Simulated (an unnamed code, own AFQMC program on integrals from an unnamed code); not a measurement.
# GeH₄+ (doublet): AFQMC on the coupled-cluster ladder at distance Ge1–H3 = 2.547 Å, cc-pVDZ

How near does AFQMC come to the top of the ladder for GeH₄+ (doublet)?

Method: cc-pVDZ, frozen cores; program: unnamed code, Gaussian basis, and an in-house AFQMC program on its integrals; all values are calculated.

Plan: PBE (unrestricted); r2SCAN (unrestricted); PBE0 (unrestricted); B3LYP (unrestricted); wB97M-V (unrestricted); B2PLYP (unrestricted); CCSD(T) on UHF; CCSDT(Q) on UHF; Phaseless AFQMC, CISD trial on UHF; Phaseless AFQMC, single-determinant trial on UHF; Phaseless AFQMC, single-determinant trial on UHF.

2 further runs of the same task are left out: 2 that didn't finish.

### 1 What is computed

The geometry derives from a PBE0/def2-TZVP stationary point (not a proven minimum). One bond is set to the value named and the two fragments are kept rigid. No spin-orbit coupling is included. The filled d shell of Ge may be among the frozen orbitals whatever the setting's name suggests; the logs give the count.

5 atoms, charge 1, spin multiplicity 2.

Atoms are counted from 1 here; the program's logs count them from 0.

Bond lengths: Ge1–H2 1.565 Å, Ge1–H4 1.565 Å, Ge1–H5 1.565 Å. Angles: H2–Ge1–H4 97.5°, H2–Ge1–H5 137.7°, H4–Ge1–H5 97.5°.

### 2 PBE (unrestricted)

in.yaml reads:

```yaml
crystal:
  periodic: [false, false, false]
  atoms:
    - {symbol: Ge, position_ang: [0.004698, 0.008489, -0.008509]}
    - {symbol: H, position_ang: [0.566001, 1.042414, 1.024082]}
    - {symbol: H, position_ang: [-0.922535, -1.666936, 1.670895]}
    - {symbol: H, position_ang: [-0.554526, 1.039306, -1.045327]}
    - {symbol: H, position_ang: [0.572481, -1.026564, -1.036417]}
basis:
  gaussian: {orbitals: cc-pVDZ}
total_charge: 1
magnetization: {spin_polarized: true, initial_magnetization: 1}
hamiltonian: {xc: {name: PBE}}
output: {orbitals: {seedname: orbitals}}
```

Launch:

```bash
> dft run in.yaml --threads 1 --pin off --events-out ev --progress --plain --max-ram 1382MiB
```

Output:

```text
Functional definition: PBE
  name "PBE"
  cite "Perdew, Burke & Ernzerhof, Phys. Rev. Lett. 77, 3865 (1996) doi:10.1103/PhysRevLett.77.3865"
  parent pbe
  parameter kappa = 0.804
  parameter beta = 0.06672455060314922
  exchange = pbe_x(kappa = kappa, mu = beta*pi^2/3)
  correlation = pbe_c(beta = beta)
607 factors; their error is unknown
mean field evaluation 1: about -56557.5187 eV, gradient 1.4e1 eV
mean field evaluation 2: about -56547.7620 eV, gradient 2.8e1 eV
mean field evaluation 4: about -56560.8292 eV, gradient 1.2e0 eV
mean field evaluation 8: about -56560.8484 eV, gradient 6.9e-2 eV
mean field evaluation 16: about -56560.8426 eV, gradient 2.0e-5 eV
mean field -56560.84256357 eV, -2078.5726258951 hartree, gradient 1.9e-5 eV, S^2 0.760049; 0 other end points of the search recorded, 0 dependent functions left out
reference -56560.84259407 eV, -2078.5726270158 hartree; 18, 17 occupied and 29, 30 virtual orbitals, 607 factors
Total energy: -56560.84259407 eV, -2078.5726270158 hartree
```

Run time: 0.54 s. Hardware: 1 thread of Intel Xeon 6975P-C (Granite Rapids), shared host.

From the report: ⟨S²⟩ of the determinant 0.760 (pure doublet: 0.75).

### 3 r2SCAN (unrestricted)

in.yaml, as its differences from that of step 2:

```diff
@@ -12,3 +12,2 @@
 magnetization: {spin_polarized: true, initial_magnetization: 1}
-hamiltonian: {xc: {name: PBE}}
-output: {orbitals: {seedname: orbitals}}
+hamiltonian: {xc: {name: r2SCAN}}
```

Same command.

Output:

```text
Functional definition: r2SCAN
  name "r2SCAN"
  cite "Furness, Kaplan, Ning, Perdew & Sun, J. Phys. Chem. Lett. 11, 8208 (2020) doi:10.1021/acs.jpclett.0c02405"
  cite "Furness, Kaplan, Ning, Perdew & Sun, J. Phys. Chem. Lett. 11, 9248 (2020) doi:10.1021/acs.jpclett.0c03077"
  parent r2scan
  parameter k0 = 0.174
  parameter k1 = 0.065
  parameter a1 = 4.9479
  exchange = r2scan_x(k0 = k0, k1 = k1, a1 = a1)
  correlation = r2scan_c
607 factors; their error is unknown
mean field evaluation 1: about -56566.2217 eV, gradient 1.3e1 eV
mean field evaluation 2: about -56557.2902 eV, gradient 2.6e1 eV
mean field evaluation 4: about -56569.1328 eV, gradient 1.1e0 eV
mean field evaluation 8: about -56569.1530 eV, gradient 7.1e-2 eV
mean field evaluation 16: about -56569.1472 eV, gradient 1.8e-4 eV
mean field -56569.14719769 eV, -2078.8778155700 hartree, gradient 6.3e-5 eV, S^2 0.766686; 0 other end points of the search recorded, 0 dependent functions left out
reference -56569.14720841 eV, -2078.8778159638 hartree; 18, 17 occupied and 29, 30 virtual orbitals, 607 factors
Total energy: -56569.14720841 eV, -2078.8778159638 hartree
```

Run time: 1.4 s. Hardware: 1 thread of Intel Xeon 6975P-C (Granite Rapids), shared host.

From the report: ⟨S²⟩ of the determinant 0.767 (pure doublet: 0.75).

### 4 PBE0 (unrestricted)

in.yaml, as its differences from that of step 3:

```diff
@@ -12,2 +12,3 @@
 magnetization: {spin_polarized: true, initial_magnetization: 1}
-hamiltonian: {xc: {name: r2SCAN}}
+hamiltonian: {xc: {name: PBE0}}
+output: {orbitals: {seedname: orbitals}}
```

Launched as before.

Output:

```text
Functional definition: PBE0
  name "PBE0"
  cite "Adamo & Barone, J. Chem. Phys. 110, 6158 (1999) doi:10.1063/1.478522"
  cite "Perdew, Burke & Ernzerhof, Phys. Rev. Lett. 77, 3865 (1996) doi:10.1103/PhysRevLett.77.3865"
  parent pbe
  parameter a = 0.25
  parameter kappa = 0.804
  parameter beta = 0.06672455060314922
  exchange = (1 - a)*pbe_x(kappa = kappa, mu = beta*pi^2/3) + a*exact_x
  correlation = pbe_c(beta = beta)
497 factors; integrals over basis functions are off by at most 9.8e-4 eV
mean field evaluation 1: about -56559.8834 eV, gradient 1.1e1 eV
mean field evaluation 2: about -56557.2394 eV, gradient 1.9e1 eV
mean field evaluation 4: about -56562.2891 eV, gradient 8.4e-1 eV
mean field evaluation 8: about -56562.3400 eV, gradient 1.3e-1 eV
mean field evaluation 16: about -56562.3406 eV, gradient 8.3e-4 eV
mean field -56562.34060113 eV, -2078.6276777601 hartree, gradient 5.4e-5 eV, S^2 0.759315; 0 other end points of the search recorded, 0 dependent functions left out
reference -56562.34062414 eV, -2078.6276786055 hartree; 18, 17 occupied and 29, 30 virtual orbitals, 497 factors
Total energy: -56562.34062414 eV, -2078.6276786055 hartree
```

It took 0.93 s on 1 thread of Intel Xeon 6975P-C (Granite Rapids), shared host.

From the report: ⟨S²⟩ of the determinant 0.759 (pure doublet: 0.75).

### 5 B3LYP (unrestricted)

in.yaml, as its differences from that of step 4:

```diff
@@ -12,3 +12,2 @@
 magnetization: {spin_polarized: true, initial_magnetization: 1}
-hamiltonian: {xc: {name: PBE0}}
-output: {orbitals: {seedname: orbitals}}
+hamiltonian: {xc: {name: B3LYP}}
```

Same command.

Output (excerpt; [...] marks lines left out):

```text
Functional definition: B3LYP
  name "B3LYP"
  cite "Stephens, Devlin, Chabalowski & Frisch, J. Phys. Chem. 98, 11623 (1994) doi:10.1021/j100096a001"
  cite "Becke, Phys. Rev. A 38, 3098 (1988) doi:10.1103/PhysRevA.38.3098"
  cite "Lee, Yang & Parr, Phys. Rev. B 37, 785 (1988) doi:10.1103/PhysRevB.37.785"
  cite "Vosko, Wilk & Nusair, Can. J. Phys. 58, 1200 (1980) doi:10.1139/p80-159"
[...]
497 factors; integrals over basis functions are off by at most 9.8e-4 eV
[...]
mean field -56571.01288014 eV, -2078.9463781353 hartree, gradient 4.1e-5 eV, S^2 0.760379; 0 other end points of the search recorded, 0 dependent functions left out
reference -56571.01308162 eV, -2078.9463855398 hartree; 18, 17 occupied and 29, 30 virtual orbitals, 497 factors
Total energy: -56571.01308162 eV, -2078.9463855398 hartree
```

It took 0.87 s on 1 thread of Intel Xeon 6975P-C (Granite Rapids), shared host.

From the report: ⟨S²⟩ of the determinant 0.760 (pure doublet: 0.75).

### 6 wB97M-V (unrestricted)

in.yaml, as its differences from that of step 5:

```diff
@@ -12,2 +12,3 @@
 magnetization: {spin_polarized: true, initial_magnetization: 1}
-hamiltonian: {xc: {name: B3LYP}}
+hamiltonian: {xc: {name: wB97M-V}}
+output: {orbitals: {seedname: orbitals}}
```

Launched as before.

Output (excerpt; [...] marks lines left out):

```text
Functional definition: wB97M-V
  name "wB97M-V"
  cite "Mardirossian & Head-Gordon, J. Chem. Phys. 144, 214110 (2016) doi:10.1063/1.4952647"
  cite "Becke, J. Chem. Phys. 107, 8554 (1997) doi:10.1063/1.475007"
  cite "Vydrov & Van Voorhis, J. Chem. Phys. 133, 244103 (2010) doi:10.1063/1.3521275"
  # Of w^i u^j: cxij and so on, Table III.
[...]
  gx(w, u) = 1 - cx + cx01*u + cx10*w
  gss(w, u) = css00 + css04*u^4 + css10*w + css20*w^2 + css43*w^4*u^3
  gos(w, u) = cos00 + cos10*w + (cos20 + cos21*u)*w^2 + (cos60 + cos61*u)*w^6
[...]
      + integral(e_c_pw_mod_opposite_spin*gos(b97_w_opposite, b97_u_opposite)) + vv10(b, c)
497 factors; integrals over basis functions are off by at most 9.8e-4 eV
162 factors; integrals over basis functions are off by at most 1.9e-5 eV
[...]
mean field -56565.81995034 eV, -2078.7555414853 hartree, gradient 5.8e-5 eV, S^2 0.757354; 0 other end points of the search recorded, 0 dependent functions left out
reference -56565.81998598 eV, -2078.7555427948 hartree; 18, 17 occupied and 29, 30 virtual orbitals, 497 factors
Total energy: -56565.81998598 eV, -2078.7555427948 hartree
```

It took 3.1 s on 1 thread of Intel Xeon 6975P-C (Granite Rapids), shared host.

From the report: ⟨S²⟩ of the determinant 0.757 (pure doublet: 0.75).

### 7 B2PLYP (unrestricted)

in.yaml, as its differences from that of step 6:

```diff
@@ -12,3 +12,3 @@
 magnetization: {spin_polarized: true, initial_magnetization: 1}
-hamiltonian: {xc: {name: wB97M-V}}
-output: {orbitals: {seedname: orbitals}}
+hamiltonian: {xc: {name: B2PLYP}}
+correlation: {electrons: outside_noble_gas}
```

Launched as before.

Output (excerpt; [...] marks lines left out):

```text
Functional definition: B2PLYP
  name "B2PLYP"
  cite "Grimme, J. Chem. Phys. 124, 034108 (2006) doi:10.1063/1.2148954"
  cite "Becke, Phys. Rev. A 38, 3098 (1988) doi:10.1103/PhysRevA.38.3098"
  cite "Lee, Yang & Parr, Phys. Rev. B 37, 785 (1988) doi:10.1103/PhysRevB.37.785"
[...]
497 factors; integrals over basis functions are off by at most 9.8e-4 eV
[...]
mean field -56557.12762860 eV, -2078.4361045530 hartree, gradient 3.1e-6 eV, S^2 0.759949; 0 other end points of the search recorded, 0 dependent functions left out
14 core orbitals not correlated: weight in the atoms' cores, before any rotation towards them, 0.999 or more for the frozen orbitals, at most 0.000 for the correlated occupied ones
reference -56557.12775849 eV, -2078.4361093266 hartree; 4, 3 occupied and 29, 30 virtual orbitals, 497 factors
second order -3.00632278 eV of doubles, -0.00000000 eV of singles
Total energy: -56557.93946565 eV, -2078.4659390142 hartree
```

It took 0.87 s on 1 thread of Intel Xeon 6975P-C (Granite Rapids), shared host.

From the report: ⟨S²⟩ of the determinant 0.760 (pure doublet: 0.75).

### 8 CCSD(T) on UHF

in.yaml, as its differences from that of step 7:

```diff
@@ -12,3 +12,2 @@
 magnetization: {spin_polarized: true, initial_magnetization: 1}
-hamiltonian: {xc: {name: B2PLYP}}
-correlation: {electrons: outside_noble_gas}
+correlation: {method: ccsd_t, electrons: outside_noble_gas, hamiltonian_folder: ham}
```

The command is unchanged.

Output (excerpt; [...] marks lines left out):

```text
Functional definition: HF
  name "HF"
  cite "Fock, Z. Phys. 61, 126 (1930) doi:10.1007/BF01340294"
  parent pbe
[...]
497 factors; integrals over basis functions are off by at most 9.8e-4 eV
[...]
mean field -56523.98508903 eV, -2077.2181386886 hartree, gradient 9.0e-6 eV, S^2 0.757278; 2 other end points of the search recorded, 0 dependent functions left out
determinant -56523.98508903 eV, -2077.2181386886 hartree, with singles and doubles -56527.07131201 eV, -2077.3315552912 hartree
determinant -56521.48345867 eV, -2077.1262054686 hartree, with singles and doubles -56524.20898665 eV, -2077.2263667745 hartree
14 core orbitals not correlated: weight in the atoms' cores, before any rotation towards them, 0.999 or more for the frozen orbitals, at most 0.000 for the correlated occupied ones
reference -56523.98508903 eV, -2077.2181386886 hartree; 4, 3 occupied and 29, 30 virtual orbitals, 497 factors
second order -2.35183871 eV of doubles, -0.00000000 eV of singles
cycle   1  -3.06565473 eV  change   -1.0e-1 eV  update   1.4e-2
[...]
cycle  11  -3.07375560 eV  change    1.9e-6 eV  update   4.4e-6
perturbative correction -0.05594393 eV, -0.0020559015 hartree
Total energy: -56527.11478856 eV, -2077.3331530249 hartree
```

Wall time 0.9 s (1 thread of Intel Xeon 6975P-C (Granite Rapids), shared host).

From the report: ⟨S²⟩ of the determinant 0.757 (pure doublet: 0.75); correlation -3.1297 eV; T1 0.014; largest double amplitude 0.05.

This run also writes the integrals to the folder ham.

(Part 1 of 2 ends here.)
